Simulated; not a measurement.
# CaMnO3: magnetic states, part 2 of 4

The task, for CaMnO3: find which magnetic order is lowest.

DFT PBE, scalar-relativistic, plane waves, PAW for the base; runs at other levels say so in their headings and inputs. Earlier steps stand in the parts before. Steps at another level of theory say so in their titles or inputs.

### Step 4. Start: antiferromagnetic, doubled cell, propagation vector (1/2, 1/2, 1/2), with U = 6 eV

Contents of input.yaml:

```yaml
crystal:
  lattice:
    - [3.801716, 0.0, 3.801716]
    - [0.0, 3.801716, 3.801716]
    - [0.0, 0.0, 7.603432]
  atoms:
    - { symbol: Ca, position: [0.5, 0.5, 0.75] }
    - { symbol: Mn, position: [0.0, 0.0, 0.0], spin: 4.0 }
    - { symbol: O, position: [0.5, 0.0, 0.75] }
    - { symbol: O, position: [0.0, 0.5, 0.75] }
    - { symbol: O, position: [0.0, 0.0, 0.25] }
    - { symbol: Ca, position: [0.5, 0.5, 0.25] }
    - { symbol: Mn, position: [0.0, 0.0, 0.5], spin: -4.0 }
    - { symbol: O, position: [0.5, 0.0, 0.25] }
    - { symbol: O, position: [0.0, 0.5, 0.25] }
    - { symbol: O, position: [0.0, 0.0, 0.75] }
basis:
  ecutwfc: 420
kpoints:
  mp_grid: { grid: [10, 10, 5] }
hamiltonian:
  xc: pbe
  hubbard: { sites: [{ species: Mn, l: d, u_eff: 6.0 }] }
scf:
  occupations: { method: gaussian, width: 0.05 }
output:
  forces: true
  stress: true
  eigenvalues: true
  populations: true
magnetization:
  spin_polarized: true
```

Command:

```sh
dft run input.yaml --threads 1 --pin off --max-ram 2560MiB --backend cpu --events-out ev --progress --plain --runs-dir out
```

Output:

```text
Warning: RAYON_NUM_THREADS=1 ignored (pool sized by the plan → 1); use --threads N
Ca: projections on atomic orbitals take those of the free atom [Ne] 3s2 3p6 4s2, of charge +0.00 (hamiltonian.pseudopotentials.projection_atoms); the dataset's partial waves leave at most 2.9e-7 of an orbital's norm unspanned inside its sphere
Mn: projections on atomic orbitals take those of the free atom [Ne] 3s2 3p6 3d5 4s2, of charge +0.00 (hamiltonian.pseudopotentials.projection_atoms); the dataset's partial waves leave at most 9.0e-7 of an orbital's norm unspanned inside its sphere
O: projections on atomic orbitals take those of the free atom [He] 2s2 2p4, of charge +0.00 (hamiltonian.pseudopotentials.projection_atoms); the dataset's partial waves leave at most 1.9e-8 of an orbital's norm unspanned inside its sphere
Engine: dft, x86_64-unknown-linux-gnu
Pseudopotentials: kind: paw
Pseudopotential: Ca, paw, valence charge 10, recommended cutoff 420 eV (normal), Ca.paw
Pseudopotential: Mn, paw, valence charge 15, recommended cutoff 420 eV (normal), Mn.paw
Pseudopotential: O, paw, valence charge 6, recommended cutoff 420 eV (normal), O.paw
Functional definition: PBE
  parameter kappa = 0.804
  parameter beta = 0.06672455060314922
  exchange = pbe_x(kappa = kappa, mu = beta*pi^2/3)
  correlation = pbe_c(beta = beta)
Crystal: 10 atoms, lattice volume = 109.893 Å³
Basis set: ecut = 420 eV, 2109 PW (Γ), exchange–correlation on 72×72×108 points (8 copies of the dense FFT grid, shifted against one another)
Bands: 57, of which v1, the nominal top of the filled ones, is band 43 counted from 1 (42 counted from 0)
Symmetry: 48 space group operations
Space group: Fm-3m (ITA 225), of the structure as read, at distance tolerance 4.8e-5 Å
Magnetic group: BNS 225.121 (UNI 1623), of the structure as read, at distance tolerance 4.8e-5 Å
k-points: 28 of 500
Non-local potential: Ca, projectors of the file, l = 0: 3, l = 1: 2, l = 2: 2
Non-local potential: Mn, projectors of the file, l = 0: 3, l = 1: 2, l = 2: 3, l = 3: 1
Non-local potential: O, projectors of the file, l = 0: 2, l = 1: 2, l = 2: 1
PAW form: soft (Blöchl's): semilocal exchange-correlation on the pseudo side does not see the compensation charge
PAW one-centre angular grid: Ca, 110 points (default); XC on 64 Gauss nodes
PAW one-centre angular grid: Mn, 590 points (default); XC on 64 Gauss nodes
PAW one-centre angular grid: O, 110 points (default); XC on 64 Gauss nodes
Initial density: superposition of atomic densities (chi_scale 0.1, normalization cell, long waves kept (reshape's long-wave potential 0.00 eV rms))
Starting moments: Σ|m| = 8 μB on 2 of 10 sites
Starting magnetic order: antiferromagnet; a translation exchanges its spin sublattices: spin-degenerate at every k-point
Initial wavefunctions: pseudopotential atomic-orbital guess
Functional: x = pbe(κ = 0.804, μ = 0.2195149727645171), c = pbe(β = 0.06672455060314922)
SCF iter   1: F=—  HF=-14835.036507 eV  |F-HF|=—  |Δ(HF+E_count)|=         —  Δρ=6.27e-2 (↑6.27e-2 ↓6.27e-2)  dr2=1.38e1  dr2_m=2.92e-1  M=0.000 μB ∫|m|=7.885 μB  β_m=1.00  ethr=3.10e-3  ⟨swp⟩=7.1  Hψ=6629  notcnv=0  defer=33
preconditioner: auto → Kerker (q_TF=auto, 2.619 Å⁻¹)  [metal: Δε(μ)=0.021 eV  Ē_g=13.206 eV  σ=0.050 eV  W_gap=0.23  n_scr=26 (ndim 8)  ℏωp=28.8 eV  f_vac=0.000  D(μ)=6.05/eV (n_scr^D=58)]
spin=Collinear: Kerker preconditioning applied to the charge; magnetization (m = ρ↑ − ρ↓) channel mixes plain (no charge-response kernel on spin).
SCF iter   2: F=—  HF=-14834.184976 eV  |F-HF|=—  |Δ(HF+E_count)|=   8.52e-1  Δρ=2.89e-2 (↑2.89e-2 ↓2.89e-2)  dr2=2.35e0  dr2_m=1.72e-1  M=0.000 μB ∫|m|=7.872 μB  β_m=0.30  ethr=3.10e-3  ⟨swp⟩=3.1  Hψ=3361  notcnv=0  defer=210
preconditioner: auto → Resta (q_TF=auto, 2.619 Å⁻¹)  ε∞=5.4  [insulator: Δε(μ)=0.399 eV  Ē_g=13.784 eV  σ=0.050 eV  W_gap=1.00  n_scr=26 (ndim 8)  ℏωp=28.8 eV  f_vac=0.000  D(μ)=0.00/eV (n_scr^D=0)  ε∞_Penn≈5.4]
spin=Collinear: Resta preconditioning applied to the charge; magnetization (m = ρ↑ − ρ↓) channel mixes plain (no charge-response kernel on spin).
SCF iter   3: F=—  HF=-14834.555026 eV  |F-HF|=—  |Δ(HF+E_count)|=   3.70e-1  Δρ=2.12e-2 (↑2.12e-2 ↓2.12e-2)  dr2=1.23e0  dr2_m=1.08e-1  M=0.000 μB ∫|m|=7.781 μB  β_m=0.30  ethr=2.73e-3  ⟨swp⟩=2.1  Hψ=2004  notcnv=0  defer=238
SCF iter   4: F=—  HF=-14834.819035 eV  |F-HF|=—  |Δ(HF+E_count)|=   2.64e-1  Δρ=1.43e-2 (↑1.43e-2 ↓1.43e-2)  dr2=6.34e-1  dr2_m=9.20e-3  M=0.000 μB ∫|m|=7.739 μB  β_m=1.00  ethr=1.43e-3  ⟨swp⟩=4.7  Hψ=2943  notcnv=0  defer=244
SCF iter   5: F=—  HF=-14834.933432 eV  |F-HF|=—  |Δ(HF+E_count)|=   1.14e-1  Δρ=1.02e-2 (↑1.02e-2 ↓1.02e-2)  dr2=2.55e-1  dr2_m=3.85e-2  M=0.000 μB ∫|m|=7.606 μB  β_m=0.30  ethr=7.37e-4  ⟨swp⟩=3.0  Hψ=3277  notcnv=0  defer=245
SCF iter   6: F=—  HF=-14835.047851 eV  |F-HF|=—  |Δ(HF+E_count)|=   1.14e-1  Δρ=8.24e-3 (↑8.24e-3 ↓8.24e-3)  dr2=1.25e-1  dr2_m=3.69e-2  M=0.000 μB ∫|m|=7.519 μB  β_m=0.30  ethr=2.96e-4  ⟨swp⟩=2.0  Hψ=1865  notcnv=0  defer=245
SCF iter   7: F=—  HF=-14835.106812 eV  |F-HF|=—  |Δ(HF+E_count)|=   5.90e-2  Δρ=5.26e-3 (↑5.26e-3 ↓5.26e-3)  dr2=1.07e-2  dr2_m=2.55e-2  M=0.000 μB ∫|m|=7.456 μB  β_m=0.30  ethr=1.45e-4  ⟨swp⟩=2.6  Hψ=2537  notcnv=0  defer=228
SCF iter   8: F=—  HF=-14835.152386 eV  |F-HF|=—  |Δ(HF+E_count)|=   4.56e-2  Δρ=4.93e-3 (↑4.93e-3 ↓4.93e-3)  dr2=3.42e-3  dr2_m=2.37e-2  M=0.000 μB ∫|m|=7.391 μB  β_m=0.30  ethr=1.24e-5  ⟨swp⟩=2.0  Hψ=2797  notcnv=0  defer=226
SCF iter   9: F=—  HF=-14835.183619 eV  |F-HF|=—  |Δ(HF+E_count)|=   3.12e-2  Δρ=4.72e-3 (↑4.72e-3 ↓4.72e-3)  dr2=2.21e-3  dr2_m=2.19e-2  M=0.000 μB ∫|m|=7.333 μB  β_m=0.30  ethr=3.98e-6  ⟨swp⟩=2.0  Hψ=2598  notcnv=0  defer=226
SCF iter  10: F=—  HF=-14835.207028 eV  |F-HF|=—  |Δ(HF+E_count)|=   2.34e-2  Δρ=4.17e-3 (↑4.17e-3 ↓4.17e-3)  dr2=1.14e-2  dr2_m=1.46e-2  M=0.000 μB ∫|m|=7.288 μB  β_m=0.30  ethr=2.57e-6  ⟨swp⟩=2.5  Hψ=2808  notcnv=0  defer=226
SCF iter  11: F=—  HF=-14835.220398 eV  |F-HF|=—  |Δ(HF+E_count)|=   1.34e-2  Δρ=4.25e-3 (↑4.25e-3 ↓4.25e-3)  dr2=3.01e-3  dr2_m=1.73e-2  M=0.000 μB ∫|m|=7.238 μB  β_m=0.30  ethr=2.57e-6  ⟨swp⟩=2.2  Hψ=3148  notcnv=0  defer=218
SCF iter  12: F=—  HF=-14835.232536 eV  |F-HF|=—  |Δ(HF+E_count)|=   1.21e-2  Δρ=3.94e-3 (↑3.94e-3 ↓3.94e-3)  dr2=3.56e-3  dr2_m=1.46e-2  M=0.000 μB ∫|m|=7.197 μB  β_m=0.30  ethr=2.57e-6  ⟨swp⟩=1.7  Hψ=1773  notcnv=0  defer=218
SCF iter  13: F=—  HF=-14835.242575 eV  |F-HF|=—  |Δ(HF+E_count)|=   1.00e-2  Δρ=3.99e-3 (↑3.99e-3 ↓3.99e-3)  dr2=1.06e-2  dr2_m=1.30e-2  M=0.000 μB ∫|m|=7.160 μB  β_m=0.30  ethr=2.57e-6  ⟨swp⟩=1.5  Hψ=1747  notcnv=0  defer=218
SCF iter  14: F=—  HF=-14835.249463 eV  |F-HF|=—  |Δ(HF+E_count)|=   6.89e-3  Δρ=3.71e-3 (↑3.71e-3 ↓3.71e-3)  dr2=1.17e-2  dr2_m=1.05e-2  M=0.000 μB ∫|m|=7.127 μB  β_m=0.30  ethr=2.57e-6  ⟨swp⟩=1.5  Hψ=1738  notcnv=0  defer=218
SCF iter  15: F=—  HF=-14835.254507 eV  |F-HF|=—  |Δ(HF+E_count)|=   5.04e-3  Δρ=3.45e-3 (↑3.45e-3 ↓3.45e-3)  dr2=1.24e-2  dr2_m=8.40e-3  M=0.000 μB ∫|m|=7.098 μB  β_m=0.30  ethr=2.57e-6  ⟨swp⟩=1.5  Hψ=1716  notcnv=0  defer=218
Mixer restart at iter 15: flushing history
spin-set hold released at iteration 15 (site moments' squared step at or under half its running peak, from the soft ceiling on): the magnetisation degrees of freedom join the quasi-Newton model from the next iteration; the mixer history was flushed
SCF iter  16: F=—  HF=-14835.256260 eV  |F-HF|=—  |Δ(HF+E_count)|=   1.75e-3  Δρ=2.28e-3 (↑2.28e-3 ↓2.28e-3)  dr2=3.28e-4  dr2_m=5.04e-3  M=0.000 μB ∫|m|=7.077 μB  β_m=0.46  ethr=2.57e-6  ⟨swp⟩=2.0  Hψ=2756  notcnv=0  defer=218
SCF iter  17: F=—  HF=-14835.260882 eV  |F-HF|=—  |Δ(HF+E_count)|=   4.62e-3  Δρ=1.99e-3 (↑1.99e-3 ↓1.99e-3)  dr2=1.55e-3  dr2_m=3.53e-3  M=0.000 μB ∫|m|=7.037 μB  β_m=0.17  ethr=3.81e-7  ⟨swp⟩=2.4  Hψ=2672  notcnv=0  defer=216
SCF iter  18: F=—  HF=-14835.262962 eV  |F-HF|=—  |Δ(HF+E_count)|=   2.08e-3  Δρ=1.39e-3 (↑1.39e-3 ↓1.39e-3)  dr2=1.05e-4  dr2_m=1.89e-3  M=0.000 μB ∫|m|=7.011 μB  β_m=0.50  ethr=3.81e-7  ⟨swp⟩=2.3  Hψ=2858  notcnv=0  defer=216
SCF iter  19: F=—  HF=-14835.266462 eV  |F-HF|=—  |Δ(HF+E_count)|=   3.50e-3  Δρ=2.58e-4 (↑2.58e-4 ↓2.58e-4)  dr2=3.69e-6  dr2_m=6.66e-5  M=0.000 μB ∫|m|=6.930 μB  β_m=0.62  ethr=1.23e-7  ⟨swp⟩=2.3  Hψ=2909  notcnv=0  defer=213
SCF iter  20: F=—  HF=-14835.266564 eV  |F-HF|=—  |Δ(HF+E_count)|=   1.02e-4  Δρ=3.44e-5 (↑3.44e-5 ↓3.44e-5)  dr2=3.78e-6  dr2_m=7.03e-8  M=0.000 μB ∫|m|=6.914 μB  β_m=0.81  ethr=4.29e-9  ⟨swp⟩=2.6  Hψ=2737  notcnv=0  defer=213
SCF iter  21: F=—  HF=-14835.266564 eV  |F-HF|=—  |Δ(HF+E_count)|=   3.37e-7  Δρ=1.93e-5 (↑1.93e-5 ↓1.93e-5)  dr2=1.29e-6  dr2_m=2.97e-8  M=0.000 μB ∫|m|=6.914 μB  β_m=0.91  ethr=4.29e-9  ⟨swp⟩=1.1  Hψ=1387  notcnv=0  defer=213
SCF iter  22: F=-14835.266564 eV  HF=-14835.266564 eV  |F-HF|=1.74e-8  |Δ(HF+E_count)|=   1.11e-7  Δρ=2.79e-6 (↑2.79e-6 ↓2.79e-6)  dr2=2.70e-8  dr2_m=2.66e-10  M=0.000 μB ∫|m|=6.914 μB  ethr=1.16e-10  ⟨swp⟩=10.6  Hψ=8198  notcnv=0
SCF 1 converged in 22 iterations: F = -14835.266564 eV  dr2 = 2.70e-8
SCF converged after 22 iterations
Magnetization: 0.0000 μB (43.0000 up, 43.0000 down)
Absolute magnetization: 6.9123 μB (∫|ρ↑−ρ↓|, with the PAW one-centre terms)
Spin contamination: 3.2862 ħ² per cell (⟨S²⟩ above its minimum at these occupations)
Per-site moments (μB) at R_I (Å): [(4.679285457547075e-16, 1.1088904050449757), (2.786400337381959, 0.7841039249999998), (9.2843229040897e-17, 0.784103925), (8.290196487485257e-17, 0.784103925), (4.877684114626674e-16, 0.784103925), (-4.685908367267666e-16, 1.108890405044976), (-2.786400337381959, 0.784103925), (-8.77701379707226e-17, 0.784103925), (-7.942029120774441e-17, 0.784103925), (-2.441279613145023e-16, 0.7841039249999998)]
Free energy (F): -14835.266564 eV
Harris-Foulkes:  -14835.266564 eV  (|F-HF|=1.74e-8)
Internal energy: -14835.266561 eV  (E = F + TS)
E sigma→0 (E₀):  -14835.266562 eV
Entropy (-TS):   -0.000003 eV (-0.000 meV/atom)
Fermi energy:    9.908761 eV
--- Per-component energies (eV) ---
  E_band       = -815.832645
  E_kinetic    = 2203.149741
  E_local      = -7630.506362  (includes V_loc(G=0)·N_el)
  E_nonlocal   = 886.887310
  E_hartree    = 2928.436380
  E_xc         = -946.473905
  E_vxc        = -1200.963278  (∫ρ·V_xc dr)
  E_hubbard    = 7.435729  (on-site DFT+U / exact-exchange correction)
  E_vhub       = -14.976394  (the Hubbard potential's part of the band-sum identity)
  E_paw        = -5252.528137  (= ΣΔE_a)
  E_vpaw       = -916.304621  (= ΣTr[D̂ρ^β])
  E_aug_tail   = 0.014869  (compensation charges beyond the density's cutoff)
  E_ewald      = -7031.682186
  E_smearing   = -0.000003  (= −TS)
  E_closure    = -0.000000  (closes the sum)
  Σ components = -14835.266564   (vs F -14835.266564, Δ=0.00e0)
--- Forces (eV/Å), atoms counted from 1 ---
  atom   1  Ca     0.00000000    -0.00000000     0.00000000
  atom   2  Mn    -0.00000000     0.00000000    -0.00000000
  atom   3  O     -0.00000000    -0.00000000    -0.00000000
  atom   4  O      0.00000000    -0.00000000    -0.00000000
  atom   5  O      0.00000000     0.00000000    -0.00000000
  atom   6  Ca     0.00000000    -0.00000000     0.00000000
  atom   7  Mn    -0.00000000    -0.00000000    -0.00000000
  atom   8  O      0.00000000     0.00000000     0.00000000
  atom   9  O     -0.00000000     0.00000000     0.00000000
  atom  10  O     -0.00000000     0.00000000     0.00000000
  max |Σ_I F_I| component: 1.58e-29 eV/Å
--- Stress (GPa, compression-positive) ---
       -1.646360       0.000000      -0.000000
        0.000000      -1.646360      -0.000000
        0.000000      -0.000000      -1.646360
  P = ⅓ Tr σ = -1.6464 GPa (-16.464 kbar)
--- Band table (eV; the first three rows and the last of 56) ---
  k-point 0 ↑: bands = ["-72.7697", "-69.1579", "-41.4308", "-41.4308", "-41.4308", "-37.9087", "-37.9087", "-37.9087", "-29.1706", "-29.1464", "-10.2321", "-10.2321", "-10.2321", "-10.1366", "-10.1366", "-10.1366", "-8.5406", "-7.0110", "-7.0110", "-7.0110", "-6.9292", "-6.9292", "2.6872", "2.6872", "2.6872", "3.3555", "4.1132", "4.1132", "5.5983", "5.5983", "5.5983", "6.9184", "6.9184", "6.9184", "8.5592", "8.5592", "8.5592", "9.0478", "9.0478", "9.0478", "9.7915", "9.7915", "9.7915", "10.0359", "10.0359", "13.0905", "13.0905", "13.0905", "14.7705", "14.7705", "15.1198", "15.1198", "15.6038", "15.8661", "15.8661", "15.8661", "16.4137"]
  k-point 1 ↑: bands = ["-72.7697", "-69.1579", "-41.4308", "-41.4308", "-41.4308", "-37.9087", "-37.9087", "-37.9087", "-29.1681", "-29.1488", "-10.2589", "-10.2315", "-10.2315", "-10.2123", "-10.1545", "-10.1545", "-8.3245", "-7.1187", "-6.9965", "-6.9965", "-6.9084", "-6.9084", "2.6804", "2.7200", "2.7200", "3.6639", "4.1945", "4.1945", "5.3724", "5.5834", "5.5834", "6.8247", "6.8518", "6.8518", "8.3888", "8.3888", "8.5718", "8.6346", "8.6346", "8.6650", "9.4830", "9.4830", "9.6605", "10.6759", "10.6759", "13.1005", "13.1321", "13.1321", "14.7536", "14.7536", "15.1838", "15.1838", "16.0819", "16.1187", "16.1830", "16.1830", "16.5922"]
  k-point 2 ↑: bands = ["-72.7697", "-69.1579", "-41.4309", "-41.4308", "-41.4308", "-37.9088", "-37.9087", "-37.9087", "-29.1621", "-29.1546", "-10.3079", "-10.3052", "-10.2216", "-10.2216", "-10.1919", "-10.1919", "-7.8676", "-7.4222", "-6.9722", "-6.9722", "-6.8758", "-6.8758", "2.6714", "2.7763", "2.7763", "4.3527", "4.3527", "4.3758", "4.9447", "5.5306", "5.5306", "6.5656", "6.7028", "6.7028", "7.8492", "8.1140", "8.1140", "8.4871", "8.4871", "8.8970", "8.8970", "8.9526", "9.3321", "11.5014", "11.5014", "13.1081", "13.1637", "13.1637", "14.1938", "14.1938", "15.8882", "15.8882", "16.3710", "16.3710", "16.3757", "16.3975", "16.9965"]
  k-point 27 ↓: bands = ["-72.7696", "-69.1580", "-41.4309", "-41.4308", "-41.4308", "-37.9088", "-37.9087", "-37.9087", "-29.1593", "-29.1572", "-10.4596", "-10.4047", "-10.2685", "-10.2004", "-10.1146", "-10.1084", "-7.5510", "-7.4935", "-7.0118", "-6.9349", "-6.9296", "-6.8620", "2.6582", "2.7583", "2.8567", "3.5594", "4.1694", "4.4338", "5.4057", "5.9727", "6.1699", "6.6542", "6.7632", "7.2519", "7.4999", "7.6186", "7.8372", "8.1034", "8.3793", "8.5924", "8.8913", "9.0651", "9.3501", "10.3852", "10.9027", "13.1570", "13.2852", "13.4679", "13.9709", "14.5559", "16.4198", "16.5497", "16.6472", "16.6806", "16.7073", "16.9628", "17.0298"]
Occupation matrices written to <dir>
--- Löwdin populations: 10 sites ---
  site symbol       q [e]    m [muB]
     0     Ca      8.3061    -0.0000
     1     Mn     13.5349     3.1341
     2      O      6.9289    -0.0000
     3      O      6.9289    -0.0000
     4      O      6.9289    -0.0000
     5     Ca      8.3061    -0.0000
     6     Mn     13.5349    -3.1341
     7      O      6.9289    -0.0000
     8      O      6.9289    -0.0000
     9      O      6.9289    -0.0000
  spilling = 0.008658 (of n_electrons = 86.000000)
```

Run time: 28 s. Hardware: 1 thread of AMD EPYC 7B13 (Zen 3), shared host; peak memory 0.7 GiB.

This run gives -1483.5267 eV/atom at zero smearing, pressure -1.65 GPa and a gap of 0.24 eV on the mesh. Site moments in spheres: Mn +2.79, Mn -2.79 μB; cell moment 0.00 μB.

### Step 5. The magnetic starts in order of energy with U = 6 eV

All runs keep the base geometry. A propagation vector, in units of the reciprocal vectors, doubles the cell. Energies are extrapolated to zero smearing. The moments by site are integrated in spheres around the atoms, sized by the neighbour distance.

```csv
start,ends,energy above the lowest (meV/atom),site moments (μB),gap on the mesh (eV),pressure (GPa),CPU time
ferromagnetic,ferromagnetic,0.00,"Mn +3.05, O -0.15 (×3)",metal,3.9,21 s
"antiferromagnetic, doubled cell, propagation vector (1/2, 1/2, 1/2)",antiferromagnetic,12.0,"Mn +2.79, Mn -2.79",0.24,-1.6,28 s
```

### Step 6. Start: no spin polarisation, with r2SCAN

Contents of input.yaml:

```yaml
crystal:
  lattice:
    - [3.801716, 0.0, 0.0]
    - [0.0, 3.801716, 0.0]
    - [0.0, 0.0, 3.801716]
  atoms:
    - { symbol: Ca, position: [0.5, 0.5, 0.5] }
    - { symbol: Mn, position: [0.0, 0.0, 0.0] }
    - { symbol: O, position: [0.5, 0.0, 0.0] }
    - { symbol: O, position: [0.0, 0.5, 0.0] }
    - { symbol: O, position: [0.0, 0.0, 0.5] }
basis:
  ecutwfc: 500
kpoints:
  mp_grid: { grid: [10, 10, 10] }
hamiltonian:
  xc: r2scan
scf:
  occupations: { method: gaussian, width: 0.1 }
  lower_state_search: "off"
output:
  forces: true
  stress: true
  eigenvalues: true
```

Command:

```sh
dft run input.yaml --threads 1 --pin off --max-ram 2560MiB --backend cpu --events-out ev --progress --plain --runs-dir out
```

Output, cut to the lines that bear on the results:

```text
Warning: RAYON_NUM_THREADS=1 ignored (pool sized by the plan → 1); use --threads N
[...]
[... 1 set-up line as earlier in the session ...]
Pseudopotential: Ca, paw, valence charge 10, recommended cutoff 500 eV (meta_gga), Ca.paw
Pseudopotential: Mn, paw, valence charge 15, recommended cutoff 500 eV (meta_gga), Mn.paw
Pseudopotential: O, paw, valence charge 6, recommended cutoff 500 eV (meta_gga), O.paw
Functional definition: r2SCAN
[...]
Crystal: 5 atoms, lattice volume = 54.946 Å³
[...]
  atom   2  Mn     0.00000000     0.00000000     0.00000000
  atom   3  O      0.00000000    -0.00000000     0.00000000
  atom   4  O      0.00000000    -0.00000000     0.00000000
  atom   5  O      0.00000000     0.00000000     0.00000000
[...]
--- Stress (GPa, compression-positive) ---
      -15.263725      -0.000000       0.000000
        0.000000     -15.263725       0.000000
        0.000000       0.000000     -15.263725
  P = ⅓ Tr σ = -15.2637 GPa (-152.637 kbar)
--- Band table (eV; the first three rows and the last of 56) ---
[... band rows left out ...]
[...]
```

It took 11 s on 1 thread of AMD EPYC 7B13 (Zen 3), shared host; peak memory 0.56 GiB.

This run gives -1486.8868 eV/atom at zero smearing, pressure -15.26 GPa and no gap on the mesh.

(Continued in part 3 of 4.)
